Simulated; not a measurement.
**MnCoGe (P6_3/mmc): equation of state**

How stiff is MnCoGe (P6_3/mmc)? Energies and pressures are computed at volumes on both sides of the relaxed cell and fitted.

Method: DFT PBE, scalar-relativistic, plane waves, PAW.

These runs use a low cutoff (300 eV) and a coarse mesh on purpose, to show what cheap settings give: their numbers aren't properties of the material.

## Step 1: Starting point

It takes space group P6_3/mmc (No. 194, hexagonal). The conventional cell has a = 4.083 Å, b = 4.083 Å, c = 5.141 Å, α = 90.00°, β = 90.00°, γ = 120.00°. Around Mn (site symmetry -3m) lie 2 Mn at 2.57 Å and 6 Co at 2.68 Å and 6 Ge at 2.68 Å. Co (site symmetry -6m2) has 5 Ge at 2.36 to 2.57 Å and 6 Mn at 2.68 Å as nearest neighbours. Ge (site symmetry -6m2) has 5 Co at 2.36 to 2.57 Å and 6 Mn at 2.68 Å as nearest neighbours.

Coordinates:

```cif
data_structure
_symmetry_space_group_name_H-M 'P 1'
_symmetry_Int_Tables_number 1
_cell_length_a 4.0831
_cell_length_b 4.0831
_cell_length_c 5.1411
_cell_angle_alpha 90.000
_cell_angle_beta 90.000
_cell_angle_gamma 120.000
_cell_volume 74.23
loop_
_atom_site_label
_atom_site_type_symbol
_atom_site_fract_x
_atom_site_fract_y
_atom_site_fract_z
_atom_site_occupancy
Mn1 Mn 0.00000 0.00000 0.00000 1
Mn2 Mn 0.00000 0.00000 0.50000 1
Co1 Co 0.33333 0.66667 0.75000 1
Co2 Co 0.66667 0.33333 0.25000 1
Ge1 Ge 0.66667 0.33333 0.75000 1
Ge2 Ge 0.33333 0.66667 0.25000 1
```

This cell comes from an earlier session at PBE: 12.371 Å³/atom at -0.02 GPa, on a 6×6×4 mesh.

Volume factors to run: 0.980, 1.020, 0.960, 1.040.

## Step 2: At 0.980 of the relaxed volume

input.yaml reads:

```yaml
crystal:
  lattice:
    - [4.0556711829, 0.0, 0.0]
    - [-2.0278355914, 3.5123142738, 0.0]
    - [0.0, 0.0, 5.1065642783]
  atoms:
    - { symbol: Mn, position: [0.0, 0.0, 0.0], spin: 3.05 }
    - { symbol: Mn, position: [0.0, 0.0, 0.5], spin: 3.05 }
    - { symbol: Co, position: [0.3333333333, 0.6666666667, 0.75], spin: 0.52 }
    - { symbol: Co, position: [0.6666666667, 0.3333333333, 0.25], spin: 0.52 }
    - { symbol: Ge, position: [0.6666666667, 0.3333333333, 0.75] }
    - { symbol: Ge, position: [0.3333333333, 0.6666666667, 0.25] }
basis:
  ecutwfc: 300
  ecutrho_ratio: 4
kpoints:
  mp_grid: { grid: [6, 6, 4] }
hamiltonian:
  xc: pbe
scf:
  occupations: { method: gaussian, width: 0.05 }
output:
  forces: true
  stress: true
  eigenvalues: true
  populations: true
magnetization:
  spin_polarized: true
relax:
  f_tol: 0.01
  max_steps: 40
  cell: { stress_tol: 0.1, fix: [volume] }
```

Run with:

```sh
> dft run input.yaml --threads 1 --pin off --max-ram 2560MiB --backend cpu --events-out ev --progress --plain --runs-dir out
```

What it wrote:

```text
Warning: basis.ecutwfc = 300 eV is below the records' recommended 420 eV, and the density's cutoff is lower with it unless basis.ecutrho_ratio is high enough to keep the records' density cutoff: compare with a run at a higher cutoff
Warning: basis.ecutrho_ratio = 4 (ecutrho = 1200 eV) is below the records' recommended 1680 eV
Warning: RAYON_NUM_THREADS=1 ignored (pool sized by the plan → 1); use --threads N
Engine: dft, x86_64-unknown-linux-gnu
Pseudopotentials: kind: paw
Pseudopotential: Mn, paw, valence charge 15, recommended cutoff 420 eV (normal), Mn.paw
Pseudopotential: Co, paw, valence charge 17, recommended cutoff 420 eV (normal), Co.paw
Pseudopotential: Ge, paw, valence charge 14, recommended cutoff 420 eV (normal), Ge.paw
Functional definition: PBE
  parameter kappa = 0.804
  parameter beta = 0.06672455060314922
  exchange = pbe_x(kappa = kappa, mu = beta*pi^2/3)
  correlation = pbe_c(beta = beta)
Crystal: 6 atoms, lattice volume = 72.742 Å³
Basis set: ecut = 300 eV, 855 PW (Γ), exchange–correlation on 48×48×60 points (8 copies of the dense FFT grid, shifted against one another)
Bands: 60, of which v1, the nominal top of the filled ones, is band 46 counted from 1 (45 counted from 0)
Symmetry: 24 space group operations
Space group: P63/mmc (ITA 194), of the structure as read, at distance tolerance 4.2e-5 Å
Magnetic group: BNS 194.263 (UNI 1493), of the structure as read, at distance tolerance 4.2e-5 Å
k-points: 21 of 144
Non-local potential: Mn, projectors of the file, l = 0: 3, l = 1: 2, l = 2: 3, l = 3: 1
Non-local potential: Co, projectors of the file, l = 0: 3, l = 1: 2, l = 2: 3, l = 3: 1
Non-local potential: Ge, projectors of the file, l = 0: 2, l = 1: 2, l = 2: 3, l = 3: 1
PAW form: soft (Blöchl's): semilocal exchange-correlation on the pseudo side does not see the compensation charge
PAW one-centre angular grid: Mn, 590 points (default); XC on 64 Gauss nodes
PAW one-centre angular grid: Co, 590 points (default); XC on 64 Gauss nodes
PAW one-centre angular grid: Ge, 590 points (default); XC on 64 Gauss nodes
Initial density: superposition of atomic densities (chi_scale 0.1, normalization cell)
Starting moments: Σ|m| = 7.14 μB on 4 of 6 sites
Initial wavefunctions: pseudopotential atomic-orbital guess
Functional: x = pbe(κ = 0.804, μ = 0.2195149727645171), c = pbe(β = 0.06672455060314922)
iter 1 solved again at ethr=2.37e-3 eV; its pass at ethr=3.10e-3 eV (dr2=2.18e0 eV) is discarded
SCF iter   1: F=—  HF=-26635.694686 eV  |F-HF|=—  |Δ(HF+E_count)|=         —  Δρ=3.88e-2 (↑3.88e-2 ↓3.64e-2)  dr2=2.19e0  dr2_m=1.88e-1  M=6.244 μB ∫|m|=6.665 μB  β_m=0.30  ethr=2.37e-3  ⟨swp⟩=1.2  Hψ=10475  notcnv=0
Mixer restart at iter 1: flushing history
preconditioner: auto → Kerker (q_TF=auto, 2.837 Å⁻¹)  [metal: Δε(μ)=0.016 eV  Ē_g=14.241 eV  σ=0.050 eV  W_gap=0.17  n_scr=22 (ndim 8)  ℏωp=33.7 eV  f_vac=0.000  D(μ)=3.99/eV (n_scr^D=40)]
spin=Collinear: Kerker preconditioning applied to the charge; magnetization (m = ρ↑ − ρ↓) channel mixes plain (no charge-response kernel on spin).
SCF iter   2: F=—  HF=-26635.373710 eV  |F-HF|=—  |Δ(HF+E_count)|=   3.21e-1  Δρ=2.17e-2 (↑2.14e-2 ↓2.17e-2)  dr2=1.10e0  dr2_m=7.85e-2  M=6.363 μB ∫|m|=6.831 μB  β_m=0.35  ethr=2.37e-3  ⟨swp⟩=2.0  Hψ=3669  notcnv=0
SCF iter   3: F=—  HF=-26637.091734 eV  |F-HF|=—  |Δ(HF+E_count)|=    1.72e0  Δρ=2.17e-2 (↑2.17e-2 ↓1.87e-2)  dr2=1.09e0  dr2_m=4.24e-2  M=6.388 μB ∫|m|=6.894 μB  β_m=0.41  ethr=1.19e-3  ⟨swp⟩=2.0  Hψ=3236  notcnv=0  defer=241
SCF iter   4: F=—  HF=-26638.792961 eV  |F-HF|=—  |Δ(HF+E_count)|=    1.70e0  Δρ=1.27e-2 (↑1.27e-2 ↓1.14e-2)  dr2=5.13e-1  dr2_m=9.93e-3  M=6.369 μB ∫|m|=6.910 μB  β_m=0.59  ethr=1.18e-3  ⟨swp⟩=2.0  Hψ=3452  notcnv=0  defer=249
SCF iter   5: F=—  HF=-26639.219315 eV  |F-HF|=—  |Δ(HF+E_count)|=   4.26e-1  Δρ=9.06e-3 (↑8.15e-3 ↓9.06e-3)  dr2=1.06e-1  dr2_m=8.80e-4  M=6.396 μB ∫|m|=6.985 μB  β_m=0.70  ethr=5.57e-4  ⟨swp⟩=2.6  Hψ=4095  notcnv=0  defer=249
SCF iter   6: F=—  HF=-26639.283763 eV  |F-HF|=—  |Δ(HF+E_count)|=         —  Δρ=5.02e-3 (↑3.15e-3 ↓5.02e-3)  dr2=2.80e-2  dr2_m=9.19e-4  M=6.396 μB ∫|m|=6.988 μB  β_m=0.70  ethr=1.15e-4  ⟨swp⟩=2.0  Hψ=3381  notcnv=0  defer=249
Mixer restart at iter 6: flushing history
SCF iter   7: F=—  HF=-26639.290251 eV  |F-HF|=—  |Δ(HF+E_count)|=   6.49e-3  Δρ=3.37e-3 (↑3.37e-3 ↓1.81e-3)  dr2=9.87e-3  dr2_m=5.91e-4  M=6.391 μB ∫|m|=6.986 μB  β_m=0.59  ethr=3.04e-5  ⟨swp⟩=2.0  Hψ=4791  notcnv=0  defer=249
SCF iter   8: F=—  HF=-26639.287242 eV  |F-HF|=—  |Δ(HF+E_count)|=   3.01e-3  Δρ=1.03e-3 (↑5.48e-4 ↓1.03e-3)  dr2=1.46e-3  dr2_m=1.23e-4  M=6.392 μB ∫|m|=6.987 μB  β_m=0.71  ethr=1.07e-5  ⟨swp⟩=2.0  Hψ=4063  notcnv=0  defer=249
SCF iter   9: F=—  HF=-26639.287731 eV  |F-HF|=—  |Δ(HF+E_count)|=   4.89e-4  Δρ=4.17e-4 (↑4.17e-4 ↓1.92e-4)  dr2=1.69e-4  dr2_m=1.18e-5  M=6.389 μB ∫|m|=6.984 μB  β_m=0.71  ethr=1.58e-6  ⟨swp⟩=2.1  Hψ=3219  notcnv=0  defer=249
SCF iter  10: F=—  HF=-26639.287808 eV  |F-HF|=—  |Δ(HF+E_count)|=   7.67e-5  Δρ=2.96e-4 (↑1.54e-4 ↓2.96e-4)  dr2=7.87e-5  dr2_m=6.93e-6  M=6.389 μB ∫|m|=6.985 μB  β_m=0.77  ethr=1.83e-7  ⟨swp⟩=2.0  Hψ=4036  notcnv=0  defer=249
SCF iter  11: F=—  HF=-26639.287799 eV  |F-HF|=—  |Δ(HF+E_count)|=   8.67e-6  Δρ=9.35e-5 (↑6.25e-5 ↓9.35e-5)  dr2=1.44e-5  dr2_m=8.79e-7  M=6.389 μB ∫|m|=6.985 μB  β_m=0.88  ethr=8.56e-8  ⟨swp⟩=2.0  Hψ=3037  notcnv=0  defer=249
SCF iter  12: F=—  HF=-26639.287801 eV  |F-HF|=—  |Δ(HF+E_count)|=   2.43e-6  Δρ=7.61e-5 (↑7.61e-5 ↓3.22e-5)  dr2=4.99e-6  dr2_m=5.19e-7  M=6.389 μB ∫|m|=6.985 μB  β_m=0.75  ethr=1.57e-8  ⟨swp⟩=2.0  Hψ=4068  notcnv=0  defer=249
SCF iter  13: F=—  HF=-26639.287801 eV  |F-HF|=—  |Δ(HF+E_count)|=   6.30e-7  Δρ=4.61e-5 (↑4.59e-5 ↓4.61e-5)  dr2=4.53e-6  dr2_m=6.60e-8  M=6.389 μB ∫|m|=6.985 μB  β_m=0.87  ethr=5.42e-9  ⟨swp⟩=2.0  Hψ=2949  notcnv=0  defer=249
SCF iter  14: F=—  HF=-26639.287801 eV  |F-HF|=—  |Δ(HF+E_count)|=   6.95e-8  Δρ=9.96e-6 (↑9.96e-6 ↓6.07e-6)  dr2=1.56e-7  dr2_m=6.24e-9  M=6.389 μB ∫|m|=6.985 μB  β_m=0.94  ethr=4.92e-9  ⟨swp⟩=2.0  Hψ=2891  notcnv=0  defer=249
SCF iter  15: F=—  HF=-26639.287801 eV  |F-HF|=—  |Δ(HF+E_count)|=   9.29e-9  Δρ=1.56e-6 (↑1.34e-6 ↓1.56e-6)  dr2=5.26e-9  dr2_m=2.71e-11  M=6.389 μB ∫|m|=6.985 μB  β_m=0.97  ethr=1.70e-10  ⟨swp⟩=2.2  Hψ=3364  notcnv=0  defer=249
SCF iter  16: F=-26639.287801 eV  HF=-26639.287801 eV  |F-HF|=3.70e-9  |Δ(HF+E_count)|=  6.66e-10  Δρ=1.40e-6 (↑9.40e-7 ↓1.40e-6)  dr2=3.96e-9  dr2_m=4.70e-11  M=6.389 μB ∫|m|=6.985 μB  ethr=5.72e-12  ⟨swp⟩=6.4  Hψ=8278  notcnv=0
SCF 1 converged in 16 iterations: F = -26639.287801 eV  dr2 = 3.96e-9
relax step   1: F+E_penalty+E_count = -26639.28780081 eV  Δ(F+E_penalty+E_count) = +0.000e0 eV  max|allowed force component| = 1.858e-16 eV/Å  Δτ_max = 0.0000 Å  P = +3.790 GPa  Ω = 72.742 Å³  fix = [volume]  reactions: volume +3.790 GPa  (16 SCF iters, dr2 threshold 1.00e-7 eV, accepted)
[... 12 lines left out ...]
relax step   2: F+E_penalty+E_count = -26639.28803445 eV  Δ(F+E_penalty+E_count) = -2.336e-4 eV  max|allowed force component| = 5.551e-17 eV/Å  Δτ_max = 0.0000 Å  P = +3.776 GPa  Ω = 72.742 Å³  energy of the carried Pulay correction = +2.129e-4 eV  fix = [volume]  reactions: volume +3.776 GPa  (5 SCF iters, dr2 threshold 8.27e-8 eV, accepted)
[... 13 lines left out ...]
relax step   3: F+E_penalty+E_count = -26639.29074368 eV  Δ(F+E_penalty+E_count) = -2.709e-3 eV  max|allowed force component| = 5.551e-17 eV/Å  Δτ_max = 0.0000 Å  P = +3.768 GPa  Ω = 72.742 Å³  fix = [volume]  reactions: volume +3.768 GPa  stress off target by 9.78e-2 GPa on what of the cell is left free  SCF on the basis re-selected at this cell (its energy is not comparable with the rows above)  (9 SCF iters)
basis re-selected at this cell: Δ(F+E_penalty+E_count) = -2.709e-3 eV, ΔP = -0.008 GPa vs the last step (what re-selecting the basis moved, of the pressure what is left beyond the Pulay correction that the steps carried, after the strain that the cell walked since its last selection, with what the two solves' SCF thresholds leave and, on support functions, any second-order correction that the steps lacked; it is no measure of the basis error at this ecutwfc). This SCF's stress stands 9.78e-2 GPa from its target on what of the cell is left free (relax.cell.stress_tol is 1.00e-1 GPa) and its largest allowed force component is 5.55e-17 eV/Å (relax.f_tol is 1.00e-2 eV/Å): within both
SCF converged after 9 iterations
Magnetization: 6.3881 μB (49.1941 up, 42.8059 down)
Absolute magnetization: 6.9856 μB (∫|ρ↑−ρ↓|, with the PAW one-centre terms)
Spin contamination: 0.2516 ħ² per cell (⟨S²⟩ above its minimum at these occupations)
Per-site moments (μB) at R_I (Å): [(2.7233429173599424, 1.0528314247354347), (2.723342917359946, 1.0528314247354347), (0.4924691720041843, 0.9660687254832427), (0.49246917200418466, 0.9660687254832427), (-0.06174904123370253, 0.9660687254832427), (-0.06174904123370318, 0.9660687254832427)]
Free energy (F): -26639.290744 eV
Harris-Foulkes:  -26639.290744 eV  (|F-HF|=7.28e-12)
Internal energy: -26639.288398 eV  (E = F + TS)
E sigma→0 (E₀):  -26639.289571 eV
Entropy (-TS):   -0.002345 eV (-0.391 meV/atom)
Fermi energy:    17.763290 eV
--- Per-component energies (eV) ---
  E_band       = -956.232816
  E_kinetic    = 1756.842781
  E_local      = -13085.213744  (includes V_loc(G=0)·N_el)
  E_nonlocal   = 2286.619989
  E_hartree    = 5610.669785
  E_xc         = -699.362935
  E_vxc        = -834.829706  (∫ρ·V_xc dr)
  E_paw        = -9720.999687  (= ΣΔE_a)
  E_vpaw       = -2300.975456  (= ΣTr[D̂ρ^β])
  E_aug_tail   = -0.016112  (compensation charges beyond the density's cutoff)
  E_ewald      = -12787.828476
  E_smearing   = -0.002345  (= −TS)
  E_closure    = -0.000000  (closes the sum)
  Σ components = -26639.290744   (vs F -26639.290744, Δ=0.00e0)
--- Forces (eV/Å), atoms counted from 1 ---
  atom   1  Mn     0.00000000    -0.00000000    -0.00000000
  atom   2  Mn     0.00000000    -0.00000000     0.00000000
  atom   3  Co    -0.00000000    -0.00000000     0.00000000
  atom   4  Co     0.00000000     0.00000000     0.00000000
  atom   5  Ge     0.00000000     0.00000000     0.00000000
  atom   6  Ge    -0.00000000    -0.00000000     0.00000000
  max |Σ_I F_I| component: 2.31e-18 eV/Å
--- Stress (GPa, compression-positive) ---
        3.816864      -0.000000       0.000000
       -0.000000       3.816864       0.000000
        0.000000       0.000000       3.670167
  P = ⅓ Tr σ = 3.7680 GPa (37.680 kbar)
--- Band table (eV; the first three rows and the last of 42) ---
  k-point 0 ↑: bands = ["-77.2948", "-77.2896", "-62.8201", "-62.7851", "-40.6692", "-40.6692", "-40.6665", "-40.6665", "-40.5731", "-40.5654", "-31.6457", "-31.6457", "-31.6098", "-31.6098", "-31.5322", "-31.2412", "-7.0262", "-7.0221", "-6.9992", "-6.9992", "-6.9737", "-6.9737", "-6.9600", "-6.9600", "-6.9537", "-6.9537", "5.2804", "9.1077", "11.7537", "12.7094", "12.7094", "14.0351", "14.4001", "14.4001", "14.4067", "14.4067", "14.5539", "14.5539", "16.3779", "16.3840", "16.3840", "16.5252", "16.5252", "16.7458", "16.7458", "17.1406", "17.6155", "17.6155", "18.5513", "20.0636", "20.7876", "20.9132", "20.9132", "20.9569", "20.9569", "22.3421", "22.3421", "22.6322", "26.6820", "26.6820"]
[... 3 lines left out ...]
--- Relaxed structure (2 steps of the walk, 2 accepted, 1 SCFs on fresh bases) ---
  F+E_penalty+E_count = -26639.29074368 eV   max|allowed force component| = 5.551e-17 eV/Å   (the final SCF, on the basis selected at the relaxed cell)
  cell:  # Å, volume = 72.7419 Å³
    - [4.056436645188573, -2.887296311991634e-11, 0.0]
    - [-2.028218322569282, 3.512977183589865, 0.0]
    - [0.0, 0.0, 5.104637210838471]
  atoms:
    - { symbol: Mn, position: [5.78128193369172e-36, 1.9991433117017742e-36, 0.0] }
    - { symbol: Mn, position: [5.118563619451154e-36, 1.0566900361643144e-35, 0.49999999999999994] }
    - { symbol: Co, position: [0.33333333333333326, 0.6666666666666665, 0.75] }
    - { symbol: Co, position: [0.6666666666666665, 0.33333333333333326, 0.24999999999999997] }
    - { symbol: Ge, position: [0.6666666666666665, 0.33333333333333326, 0.75] }
    - { symbol: Ge, position: [0.33333333333333326, 0.6666666666666665, 0.24999999999999997] }
--- Löwdin populations: 6 sites ---
  site symbol       q [e]    m [muB]
     0     Mn     14.4623     2.9008
     1     Mn     14.4623     2.9008
     2     Co     16.6688     0.4800
     3     Co     16.6688     0.4800
     4     Ge     14.5735    -0.1786
     5     Ge     14.5735    -0.1786
  spilling = 0.006420 (of n_electrons = 92.000000)
```

Wall time 32 s (1 thread of Intel Xeon Platinum 8259CL at 2.50GHz (Skylake/Cascade Lake), shared host); peak memory 0.51 GiB.

The steps of the relaxation:

```csv
step,energy from step 1 (meV/atom),largest force component (eV/Å),pressure (GPa),volume (Å³/atom)
1,0.0,0.000,3.79,12.124
2,0.0,0.000,3.78,12.124
3,-0.5,0.000,3.77,12.124
```

Step 1 is the start. Step 3 repeats the geometry before it on a plane-wave basis chosen anew for the final cell, which shifts the energy by -0.5 meV/atom.

This gives: volume 12.124 Å³/atom, pressure 3.77 GPa, a metal on this mesh, moments in the atoms' spheres Mn 2.72; Co 0.49; Ge -0.06 μB.

(Part 1 of 4 ends here.)
